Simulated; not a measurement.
# C2H11AlO2Si: a spread of methods and bases

Aim: run C2H11AlO2Si under a spread of inputs, and see what each costs and gives.

The runs use an electronic-structure code, Gaussian basis; the settings change from run to run.

### Step 1. The relaxed structure

The structure was relaxed beforehand with PBE0-D4 in a triple-zeta def2 set.

SMILES `[CH3][Al-]([CH3])([OH])[OH+][SiH3]`, 17 atoms, charge 0, spin multiplicity 1.

Atoms are counted from 1 here; the program's logs count them from 0.

Bond lengths: C1–Al2 1.952 Å, C1–H7 1.095 Å, C1–H8 1.095 Å, C1–H9 1.094 Å, Al2–C3 1.956 Å, Al2–O4 1.815 Å, Al2–O5 1.893 Å, C3–H10 1.095 Å, C3–H11 1.095 Å, C3–H12 1.096 Å, O4–H13 0.957 Å, O5–Si6 1.762 Å, O5–H14 0.958 Å, Si6–H15 1.515 Å, Si6–H16 1.481 Å, Si6–H17 1.488 Å. Angles: Al2–C1–H7 112.0°, Al2–C1–H8 111.6°, Al2–C1–H9 112.0°, H7–C1–H8 106.4°, H7–C1–H9 107.4°, H8–C1–H9 107.2°, C1–Al2–C3 122.3°, C1–Al2–O4 114.7°, C1–Al2–O5 109.4°, C3–Al2–O4 113.6°, C3–Al2–O5 111.0°, O4–Al2–O5 76.4°, Al2–C3–H10 112.6°, Al2–C3–H11 111.7°, Al2–C3–H12 111.6°, H10–C3–H11 107.2°, H10–C3–H12 107.2°, H11–C3–H12 106.2° and more.

### Step 2. BLYP/def2-TZVPP

File in.yaml:

```yaml
crystal:
  periodic: [false, false, false]
  atoms:
    - {symbol: C, position_ang: [-0.470544, -2.125687, 0.936959]}
    - {symbol: Al, position_ang: [0.304641, -0.575725, 0.038685]}
    - {symbol: C, position_ang: [1.750685, -0.740260, -1.268418]}
    - {symbol: O, position_ang: [0.422766, 0.915369, 1.067363]}
    - {symbol: O, position_ang: [-1.084441, 0.529695, -0.619771]}
    - {symbol: Si, position_ang: [-1.007733, 2.066216, 0.239025]}
    - {symbol: H, position_ang: [-0.902626, -2.837933, 0.225570]}
    - {symbol: H, position_ang: [0.282535, -2.678579, 1.508165]}
    - {symbol: H, position_ang: [-1.261980, -1.840998, 1.636794]}
    - {symbol: H, position_ang: [2.001455, 0.214436, -1.741477]}
    - {symbol: H, position_ang: [1.495003, -1.441785, -2.069795]}
    - {symbol: H, position_ang: [2.667945, -1.123882, -0.808331]}
    - {symbol: H, position_ang: [1.233375, 1.379081, 1.274266]}
    - {symbol: H, position_ang: [-1.780517, 0.440321, -1.271541]}
    - {symbol: H, position_ang: [-2.112706, 2.632604, -0.629460]}
    - {symbol: H, position_ang: [-1.631521, 2.144610, 1.579937]}
    - {symbol: H, position_ang: [0.074764, 3.042316, -0.057970]}
basis:
  gaussian: {orbitals: def2-TZVPP}
hamiltonian: {xc: {name: BLYP}}
```

Command:

```sh
$ dft run in.yaml --threads 4 --pin off --events-out ev --progress --plain --max-ram 11315MiB
```

The program printed:

```text
Functional definition: BLYP
  name "BLYP"
  cite "Becke, Phys. Rev. A 38, 3098 (1988) doi:10.1103/PhysRevA.38.3098"
  cite "Lee, Yang & Parr, Phys. Rev. B 37, 785 (1988) doi:10.1103/PhysRevB.37.785"
  parameter beta = 0.0042
  parameter a = 0.04918
  parameter b = 0.132
  parameter c = 0.2533
  parameter d = 0.349
  exchange = b88_x(beta = beta)
  correlation = lyp_c(a = a, b = b, c = c, d = d)
1868 factors; their error is unknown
mean field evaluation 1: about -20795.8181 eV, gradient 1.3e2 eV
mean field evaluation 2: about -20717.1727 eV, gradient 2.2e2 eV
mean field evaluation 4: about -20825.5768 eV, gradient 2.3e1 eV
mean field evaluation 8: about -20826.6381 eV, gradient 1.4e-1 eV
mean field evaluation 16: about -20826.6004 eV, gradient 1.1e-3 eV
mean field -20826.60041144 eV, -765.3634483437 hartree, gradient 3.4e-5 eV, S^2 0.000000; 0 other end points of the search recorded, 0 dependent functions left out
reference -20826.60089252 eV, -765.3634660232 hartree; 33, 33 occupied and 329, 329 virtual orbitals, 1868 factors
Total energy: -20826.60089252 eV, -765.3634660232 hartree
```

Run time: 5.5 s. Hardware: 4 threads of Arm Neoverse V1, shared host.

### Step 3. revPBE/cc-pVDZ

Set apart from the defaults: multiplicity 3, density fitting with def2-universal-jkfit, a grid of angular degree 47, D3(BJ) dispersion.

Changes to in.yaml since step 2:

```diff
@@ -21,3 +21,5 @@
 basis:
-  gaussian: {orbitals: def2-TZVPP}
-hamiltonian: {xc: {name: BLYP}}
+  gaussian: {orbitals: cc-pVDZ, fitting: {mean_field: def2-universal-jkfit}, final_grid: {core_spheres: 20, valence_spheres: 16, degree: 47}}
+magnetization: {spin_polarized: true, initial_magnetization: 2}
+hamiltonian: {xc: {name: revPBE}, dispersion: d3bj}
+output: {forces: true}
```

Same command.

The program printed:

```text
Functional definition: revPBE
  name "revPBE"
  cite "Zhang & Yang, Phys. Rev. Lett. 80, 890 (1998) doi:10.1103/PhysRevLett.80.890"
  cite "Perdew, Burke & Ernzerhof, Phys. Rev. Lett. 77, 3865 (1996) doi:10.1103/PhysRevLett.77.3865"
  parameter kappa = 1.245
  parameter beta = 0.06672455060314922
  exchange = pbe_x(kappa = kappa, mu = beta*pi^2/3)
  correlation = pbe_c(beta = beta)
758 factors; integrals over basis functions are off by at most 3.2e-1 eV
mean field evaluation 1: about -20790.4078 eV, gradient 7.2e1 eV
mean field evaluation 2: about -20690.1234 eV, gradient 1.5e2 eV
mean field evaluation 4: about -20807.7695 eV, gradient 2.5e1 eV
mean field evaluation 8: about -20812.0981 eV, gradient 1.1e1 eV
mean field evaluation 16: about -20813.8777 eV, gradient 3.3e-1 eV
mean field evaluation 32: about -20811.2779 eV, gradient 1.3e1 eV
mean field evaluation 64: about -20812.4905 eV, gradient 3.0e0 eV
mean field -20813.89181088 eV, -764.8964158874 hartree, gradient 2.4e-5 eV, S^2 2.002600; 8 other end points of the search recorded, 0 dependent functions left out
the calculation of the forces begins
reference -20813.89187545 eV, -764.8964182602 hartree; 34, 32 occupied and 113, 115 virtual orbitals, 758 factors
Total energy: -20814.79456147 eV, -764.9295913596 hartree
Atom 0 at    -0.470544    -2.125687     0.936959 Å, force    -0.218605    -1.189150     0.388012 eV/Å
Atom 1 at     0.304641    -0.575725     0.038685 Å, force    -0.931677     0.347644    -0.515741 eV/Å
Atom 2 at     1.750685    -0.740260    -1.268418 Å, force     1.287852    -0.360210    -0.564998 eV/Å
Atom 3 at     0.422766     0.915369     1.067363 Å, force    -0.264181    -0.354481     0.799603 eV/Å
Atom 4 at    -1.084441     0.529695    -0.619771 Å, force     0.927471    -1.049478     0.382392 eV/Å
Atom 5 at    -1.007733     2.066216     0.239025 Å, force     0.720764     1.488433     0.532758 eV/Å
Atom 6 at    -0.902626    -2.837933     0.225570 Å, force    -0.162445    -0.169572    -0.558363 eV/Å
Atom 7 at     0.282535    -2.678579     1.508165 Å, force     0.726048    -0.217949     0.315439 eV/Å
Atom 8 at    -1.261980    -1.840998     1.636794 Å, force    -0.371159     0.609851     0.211343 eV/Å
Atom 9 at     2.001455     0.214436    -1.741477 Å, force    -0.231226     0.699852     0.044711 eV/Å
Atom 10 at     1.495003    -1.441785    -2.069795 Å, force    -0.557759    -0.432645    -0.242031 eV/Å
Atom 11 at     2.667945    -1.123882    -0.808331 Å, force     0.557258    -0.253439     0.512294 eV/Å
Atom 12 at     1.233375     1.379081     1.274266 Å, force     1.412527     0.751340     0.428126 eV/Å
Atom 13 at    -1.780517     0.440321    -1.271541 Å, force    -1.849146    -0.579434    -1.776980 eV/Å
Atom 14 at    -2.112706     2.632604    -0.629460 Å, force    -0.756588     0.580347    -0.203996 eV/Å
Atom 15 at    -1.631521     2.144610     1.579937 Å, force    -0.523676    -0.106691     0.489297 eV/Å
Atom 16 at     0.074764     3.042316    -0.057970 Å, force     0.234541     0.235582    -0.241865 eV/Å
Dipole moment:     0.360711    -0.361141     0.034348 e Å
```

Run time: 23 s. Hardware: 4 threads of Arm Neoverse V1, shared host.

Largest force 2.629 eV/Å, dipole 2.46 D, ⟨S²⟩ 2.003.

### Step 4. CCSDT/STO-3G

This run has atoms shaken by 0.08 Å, density fitting with cc-pVTZ-jkfit.

File in.yaml:

```yaml
crystal:
  periodic: [false, false, false]
  atoms:
    - {symbol: C, position_ang: [-0.382212, -2.070422, 0.940683]}
    - {symbol: Al, position_ang: [0.404592, -0.595543, -0.028104]}
    - {symbol: C, position_ang: [1.821764, -0.824529, -1.181654]}
    - {symbol: O, position_ang: [0.357648, 1.026909, 1.007471]}
    - {symbol: O, position_ang: [-1.109530, 0.489573, -0.636292]}
    - {symbol: Si, position_ang: [-1.107613, 1.932754, 0.252064]}
    - {symbol: H, position_ang: [-0.861769, -2.774573, 0.205616]}
    - {symbol: H, position_ang: [0.459799, -2.775317, 1.553677]}
    - {symbol: H, position_ang: [-1.275802, -1.965894, 1.710771]}
    - {symbol: H, position_ang: [1.984736, 0.208636, -1.843042]}
    - {symbol: H, position_ang: [1.529886, -1.244650, -2.154053]}
    - {symbol: H, position_ang: [2.733807, -1.144509, -0.756768]}
    - {symbol: H, position_ang: [1.065487, 1.469181, 1.284632]}
    - {symbol: H, position_ang: [-1.891011, 0.409054, -1.232084]}
    - {symbol: H, position_ang: [-2.056834, 2.811233, -0.617099]}
    - {symbol: H, position_ang: [-1.688394, 2.092900, 1.594980]}
    - {symbol: H, position_ang: [0.087093, 3.053530, -0.027311]}
basis:
  gaussian: {orbitals: STO-3G, fitting: {mean_field: cc-pVTZ-jkfit}}
hamiltonian: {xc: {name: HF}}
correlation: {method: ccsdt}
```

The command is unchanged.

The program printed:

```text
Functional definition: HF
  name "HF"
  cite "Fock, Z. Phys. 61, 126 (1930) doi:10.1007/BF01340294"
  parent pbe
  exchange = exact_x
  correlation = 0
888 factors; integrals over basis functions are off by at most 8.7e-4 eV
mean field evaluation 1: about -20502.1948 eV, gradient 2.5e1 eV
mean field evaluation 2: about -20504.3654 eV, gradient 6.0e0 eV
mean field evaluation 4: about -20504.5112 eV, gradient 1.7e-1 eV
mean field evaluation 8: about -20504.5112 eV, gradient 1.4e-6 eV
mean field -20504.51121410 eV, -753.5268886614 hartree, gradient 1.4e-6 eV, S^2 0.000000; 0 other end points of the search recorded, 0 dependent functions left out
14 core orbitals not correlated: weight in the atoms' cores, before any rotation towards them, 0.999 or more for the frozen orbitals, at most 0.000 for the correlated occupied ones
reference -20504.51121410 eV, -753.5268886614 hartree; 19, 19 occupied and 16, 16 virtual orbitals, 888 factors
second order -7.17368482 eV of doubles, -0.00000000 eV of singles
cycle   1  -8.57225950 eV  change    -1.4e0 eV  update   1.1e-1
cycle   2  -9.35424503 eV  change   -7.8e-1 eV  update   4.2e-2
cycle   3  -9.52052028 eV  change   -1.7e-1 eV  update   1.7e-2
cycle   4  -9.53407120 eV  change   -1.4e-2 eV  update   4.1e-3
cycle   5  -9.53725215 eV  change   -3.2e-3 eV  update   1.9e-3
cycle   6  -9.53694105 eV  change    3.1e-4 eV  update   5.9e-4
cycle   7  -9.53662203 eV  change    3.2e-4 eV  update   2.5e-4
cycle   8  -9.53658171 eV  change    4.0e-5 eV  update   8.9e-5
cycle   9  -9.53660748 eV  change   -2.6e-5 eV  update   3.8e-5
cycle  10  -9.53660996 eV  change   -2.5e-6 eV  update   1.3e-5
cycle  11  -9.53660441 eV  change    5.6e-6 eV  update   5.3e-6
cycle  12  -9.53660333 eV  change    1.1e-6 eV  update   2.4e-6
Total energy: -20514.04781743 eV, -753.8773523694 hartree
```

Run time: 6.5 s. Hardware: 4 threads of Arm Neoverse V1, shared host.

T1 0.008.

### Step 5. r2SCAN0/ANO-RCC-VTZP

This run has coordinates scaled by 1.05, finite nuclei.

File in.yaml:

```yaml
crystal:
  periodic: [false, false, false]
  atoms:
    - {symbol: C, position_ang: [-0.494071, -2.231971, 0.983807]}
    - {symbol: Al, position_ang: [0.319873, -0.604511, 0.040619]}
    - {symbol: C, position_ang: [1.838219, -0.777273, -1.331839]}
    - {symbol: O, position_ang: [0.443904, 0.961138, 1.120731]}
    - {symbol: O, position_ang: [-1.138663, 0.556180, -0.650759]}
    - {symbol: Si, position_ang: [-1.058120, 2.169527, 0.250976]}
    - {symbol: H, position_ang: [-0.947757, -2.979829, 0.236848]}
    - {symbol: H, position_ang: [0.296662, -2.812508, 1.583573]}
    - {symbol: H, position_ang: [-1.325078, -1.933048, 1.718634]}
    - {symbol: H, position_ang: [2.101527, 0.225158, -1.828551]}
    - {symbol: H, position_ang: [1.569753, -1.513874, -2.173284]}
    - {symbol: H, position_ang: [2.801343, -1.180076, -0.848748]}
    - {symbol: H, position_ang: [1.295043, 1.448035, 1.337980]}
    - {symbol: H, position_ang: [-1.869543, 0.462337, -1.335118]}
    - {symbol: H, position_ang: [-2.218342, 2.764234, -0.660933]}
    - {symbol: H, position_ang: [-1.713097, 2.251840, 1.658934]}
    - {symbol: H, position_ang: [0.078502, 3.194432, -0.060868]}
basis:
  gaussian: {orbitals: ANO-RCC-VTZP, nuclear_model: gaussian}
hamiltonian: {xc: {name: r2SCAN0}}
```

Same command.

The program printed:

```text
Functional definition: r2SCAN0
  name "r2SCAN0"
  cite "Bursch, Neugebauer, Ehlert & Grimme, J. Chem. Phys. 156, 134105 (2022) doi:10.1063/5.0086040"
  cite "Furness, Kaplan, Ning, Perdew & Sun, J. Phys. Chem. Lett. 11, 8208 (2020) doi:10.1021/acs.jpclett.0c02405"
  cite "Furness, Kaplan, Ning, Perdew & Sun, J. Phys. Chem. Lett. 11, 9248 (2020) doi:10.1021/acs.jpclett.0c03077"
  parent r2scan
  parameter a = 0.25
  parameter k0 = 0.174
  parameter k1 = 0.065
  parameter a1 = 4.9479
  exchange = (1 - a)*r2scan_x(k0 = k0, k1 = k1, a1 = a1) + a*exact_x
  correlation = r2scan_c
2281 factors; their error is unknown
mean field evaluation 1: about -20840.2203 eV, gradient 8.7e1 eV
mean field evaluation 2: about -20829.4870 eV, gradient 1.1e2 eV
mean field evaluation 4: about -20854.6744 eV, gradient 4.4e0 eV
mean field evaluation 8: about -20854.7236 eV, gradient 1.1e-1 eV
mean field evaluation 16: about -20854.7913 eV, gradient 1.3e-4 eV
mean field -20854.79129395 eV, -766.3994441676 hartree, gradient 4.7e-5 eV, S^2 0.000000; 0 other end points of the search recorded, 0 dependent functions left out
reference -20854.79131597 eV, -766.3994449765 hartree; 33, 33 occupied and 309, 309 virtual orbitals, 2281 factors
Total energy: -20854.79131597 eV, -766.3994449765 hartree
Relativity: scalar
```

It took 25 s on 4 threads of Arm Neoverse V1, shared host; peak memory 1.3 GiB.

### Step 6. revPBE0/cc-pVDZ

This run has density fitting with def2-universal-jkfit, D3(BJ) with three-body dispersion.

File in.yaml:

```yaml
crystal:
  periodic: [false, false, false]
  atoms:
    - {symbol: C, position_ang: [-0.470544, -2.125687, 0.936959]}
    - {symbol: Al, position_ang: [0.304641, -0.575725, 0.038685]}
    - {symbol: C, position_ang: [1.750685, -0.740260, -1.268418]}
    - {symbol: O, position_ang: [0.422766, 0.915369, 1.067363]}
    - {symbol: O, position_ang: [-1.084441, 0.529695, -0.619771]}
    - {symbol: Si, position_ang: [-1.007733, 2.066216, 0.239025]}
    - {symbol: H, position_ang: [-0.902626, -2.837933, 0.225570]}
    - {symbol: H, position_ang: [0.282535, -2.678579, 1.508165]}
    - {symbol: H, position_ang: [-1.261980, -1.840998, 1.636794]}
    - {symbol: H, position_ang: [2.001455, 0.214436, -1.741477]}
    - {symbol: H, position_ang: [1.495003, -1.441785, -2.069795]}
    - {symbol: H, position_ang: [2.667945, -1.123882, -0.808331]}
    - {symbol: H, position_ang: [1.233375, 1.379081, 1.274266]}
    - {symbol: H, position_ang: [-1.780517, 0.440321, -1.271541]}
    - {symbol: H, position_ang: [-2.112706, 2.632604, -0.629460]}
    - {symbol: H, position_ang: [-1.631521, 2.144610, 1.579937]}
    - {symbol: H, position_ang: [0.074764, 3.042316, -0.057970]}
basis:
  gaussian: {orbitals: cc-pVDZ, fitting: {mean_field: def2-universal-jkfit}}
hamiltonian: {xc: {name: revPBE0}, dispersion: d3bjatm}
```

The command is unchanged.

The program printed:

```text
Functional definition: revPBE0
  name "revPBE0"
  cite "Zhang & Yang, Phys. Rev. Lett. 80, 890 (1998) doi:10.1103/PhysRevLett.80.890"
  cite "Adamo & Barone, J. Chem. Phys. 110, 6158 (1999) doi:10.1063/1.478522"
  cite "Perdew, Burke & Ernzerhof, Phys. Rev. Lett. 77, 3865 (1996) doi:10.1103/PhysRevLett.77.3865"
  parameter a = 0.25
  parameter kappa = 1.245
  parameter beta = 0.06672455060314922
  exchange = (1 - a)*pbe_x(kappa = kappa, mu = beta*pi^2/3) + a*exact_x
  correlation = pbe_c(beta = beta)
758 factors; integrals over basis functions are off by at most 3.2e-1 eV
mean field evaluation 1: about -20806.4791 eV, gradient 8.0e1 eV
mean field evaluation 2: about -20799.7555 eV, gradient 9.7e1 eV
mean field evaluation 4: about -20819.5585 eV, gradient 3.2e0 eV
mean field evaluation 8: about -20819.5834 eV, gradient 7.1e-2 eV
mean field -20819.58345509 eV, -765.1055799540 hartree, gradient 1.7e-5 eV, S^2 0.000000; 0 other end points of the search recorded, 0 dependent functions left out
reference -20819.58350158 eV, -765.1055816627 hartree; 33, 33 occupied and 114, 114 virtual orbitals, 758 factors
Total energy: -20820.37659175 eV, -765.1347271888 hartree
```

It took 2.1 s on 4 threads of Arm Neoverse V1, shared host.

### Step 7. CAM-B3LYP/def2-mTZVPP

Set apart from the defaults: D3(BJ) dispersion.

Changes to in.yaml since step 6:

```diff
@@ -21,3 +21,3 @@
 basis:
-  gaussian: {orbitals: cc-pVDZ, fitting: {mean_field: def2-universal-jkfit}}
-hamiltonian: {xc: {name: revPBE0}, dispersion: d3bjatm}
+  gaussian: {orbitals: def2-mTZVPP}
+hamiltonian: {xc: {name: CAM-B3LYP}, dispersion: d3bj}
```

The command is unchanged.

The program printed:

```text
Functional definition: CAM-B3LYP
  name "CAM-B3LYP"
  cite "Yanai, Tew & Handy, Chem. Phys. Lett. 393, 51 (2004) doi:10.1016/j.cplett.2004.06.011"
  cite "Iikura, Tsuneda, Yanai & Hirao, J. Chem. Phys. 115, 3540 (2001) doi:10.1063/1.1383587"
  cite "Becke, Phys. Rev. A 38, 3098 (1988) doi:10.1103/PhysRevA.38.3098"
  cite "Lee, Yang & Parr, Phys. Rev. B 37, 785 (1988) doi:10.1103/PhysRevB.37.785"
  cite "Vosko, Wilk & Nusair, Can. J. Phys. 58, 1200 (1980) doi:10.1139/p80-159"
  parameter alpha = 0.19
  parameter beta = 0.46
  parameter omega = 0.33/bohr
  parameter ac = 0.81
  # Exact exchange under (alpha + beta erf(omega r))/r, Becke's under what is left of 1/r.
  exchange = (1 - alpha - beta)*b88_x + beta*b88_x_sr(omega) + alpha*exact_x + beta*exact_x_lr(omega)
  correlation = (1 - ac)*vwn5_c + ac*lyp_c
1800 factors; their error is unknown
574 factors; integrals over basis functions are off by at most 8.6e-6 eV
mean field evaluation 1: about -20813.3993 eV, gradient 8.4e1 eV
mean field evaluation 2: about -20809.9704 eV, gradient 9.5e1 eV
mean field evaluation 4: about -20825.9561 eV, gradient 2.9e0 eV
mean field evaluation 8: about -20825.9748 eV, gradient 2.6e-1 eV
mean field evaluation 16: about -20826.0524 eV, gradient 4.2e-5 eV
mean field -20826.05242538 eV, -765.3433102273 hartree, gradient 4.2e-5 eV, S^2 0.000000; 0 other end points of the search recorded, 0 dependent functions left out
reference -20826.05258643 eV, -765.3433161459 hartree; 33, 33 occupied and 157, 157 virtual orbitals, 1800 factors
Total energy: -20826.37908132 eV, -765.3553146119 hartree
```

Wall time 3.6 s (4 threads of Arm Neoverse V1, shared host).

### Step 8. B97M-V/def2-TZVPD

Set apart from the defaults: atoms shaken by 0.08 Å, a point charge of -1.00 e beside it, high accuracy.

File in.yaml:

```yaml
crystal:
  periodic: [false, false, false]
  atoms:
    - {symbol: C, position_ang: [-0.580284, -2.085442, 0.760259]}
    - {symbol: Al, position_ang: [0.373649, -0.525267, 0.083896]}
    - {symbol: C, position_ang: [1.776161, -0.635502, -1.339877]}
    - {symbol: O, position_ang: [0.430178, 0.923523, 1.130181]}
    - {symbol: O, position_ang: [-1.086340, 0.394037, -0.687547]}
    - {symbol: Si, position_ang: [-1.018192, 2.039466, 0.259456]}
    - {symbol: H, position_ang: [-0.971221, -2.816029, 0.257024]}
    - {symbol: H, position_ang: [0.364959, -2.580286, 1.431361]}
    - {symbol: H, position_ang: [-1.359801, -1.832387, 1.557783]}
    - {symbol: H, position_ang: [2.170135, 0.272433, -1.750743]}
    - {symbol: H, position_ang: [1.486137, -1.447048, -2.112492]}
    - {symbol: H, position_ang: [2.662266, -1.340423, -0.804618]}
    - {symbol: H, position_ang: [1.168419, 1.328961, 1.322116]}
    - {symbol: H, position_ang: [-1.767000, 0.427730, -1.209297]}
    - {symbol: H, position_ang: [-1.905830, 2.677722, -0.681127]}
    - {symbol: H, position_ang: [-1.740731, 2.109719, 1.552760]}
    - {symbol: H, position_ang: [0.166412, 3.164588, -0.038448]}
basis:
  gaussian: {orbitals: def2-TZVPD, point_charges: [{charge: -1.00, position_ang: [5.313, 0.624, -0.471]}]}
hamiltonian: {xc: {name: B97M-V}}
accuracy: high
```

Same command.

The program printed:

```text
Functional definition: B97M-V
  name "B97M-V"
  cite "Mardirossian & Head-Gordon, J. Chem. Phys. 142, 074111 (2015) doi:10.1063/1.4907719"
  cite "Becke, J. Chem. Phys. 107, 8554 (1997) doi:10.1063/1.475007"
  cite "Vydrov & Van Voorhis, J. Chem. Phys. 133, 244103 (2010) doi:10.1063/1.3521275"
  # Of w^i u^j: cxij and so on, Table III.
  parameter cx00 = 1.000
  parameter cx01 = 1.308
  parameter cx02 = 1.901
  parameter cx10 = 0.416
  parameter cx11 = 3.070
  parameter css00 = 1.000
  parameter css02 = -1.855
  parameter css10 = -5.668
  parameter css32 = -20.497
  parameter css42 = -20.364
  parameter cos00 = 1.000
  parameter cos01 = 1.573
  parameter cos03 = -6.298
  parameter cos10 = 2.535
  parameter cos32 = -6.427
  parameter b = 6.0
  parameter c = 0.01
  gx(w, u) = cx00 + cx01*u + cx02*u^2 + (cx10 + cx11*u)*w
  gss(w, u) = css00 + css02*u^2 + css10*w + (css32*w^3 + css42*w^4)*u^2
  gos(w, u) = cos00 + cos01*u + cos03*u^3 + cos10*w + cos32*w^3*u^2
  exchange = spin_sum(e_x_unif_s*gx(b97_w, b97_u_x))
  correlation = spin_sum(e_c_pw_mod_same_spin*gss(b97_w, b97_u_same))
      + integral(e_c_pw_mod_opposite_spin*gos(b97_w_opposite, b97_u_opposite)) + vv10(b, c)
5759 factors; integrals over basis functions are off by at most 3.9e-9 eV
mean field evaluation 1: about -20800.1342 eV, gradient 1.1e2 eV
mean field evaluation 2: about -20750.8073 eV, gradient 1.7e2 eV
mean field evaluation 4: about -20821.4353 eV, gradient 1.4e1 eV
mean field evaluation 8: about -20821.8485 eV, gradient 8.9e-1 eV
mean field evaluation 16: about -20821.8500 eV, gradient 1.4e-4 eV
mean field -20821.85002597 eV, -765.1888748975 hartree, gradient 6.3e-8 eV, S^2 0.000000; 0 other end points of the search recorded, 0 dependent functions left out
reference -20821.85003780 eV, -765.1888753322 hartree; 33, 33 occupied and 306, 306 virtual orbitals, 5759 factors
Total energy: -20821.85003780 eV, -765.1888753322 hartree
```

Run time: 2.2 min. Hardware: 4 threads of Arm Neoverse V1, shared host; peak memory 4.4 GiB.

[end of part 1 of 2]
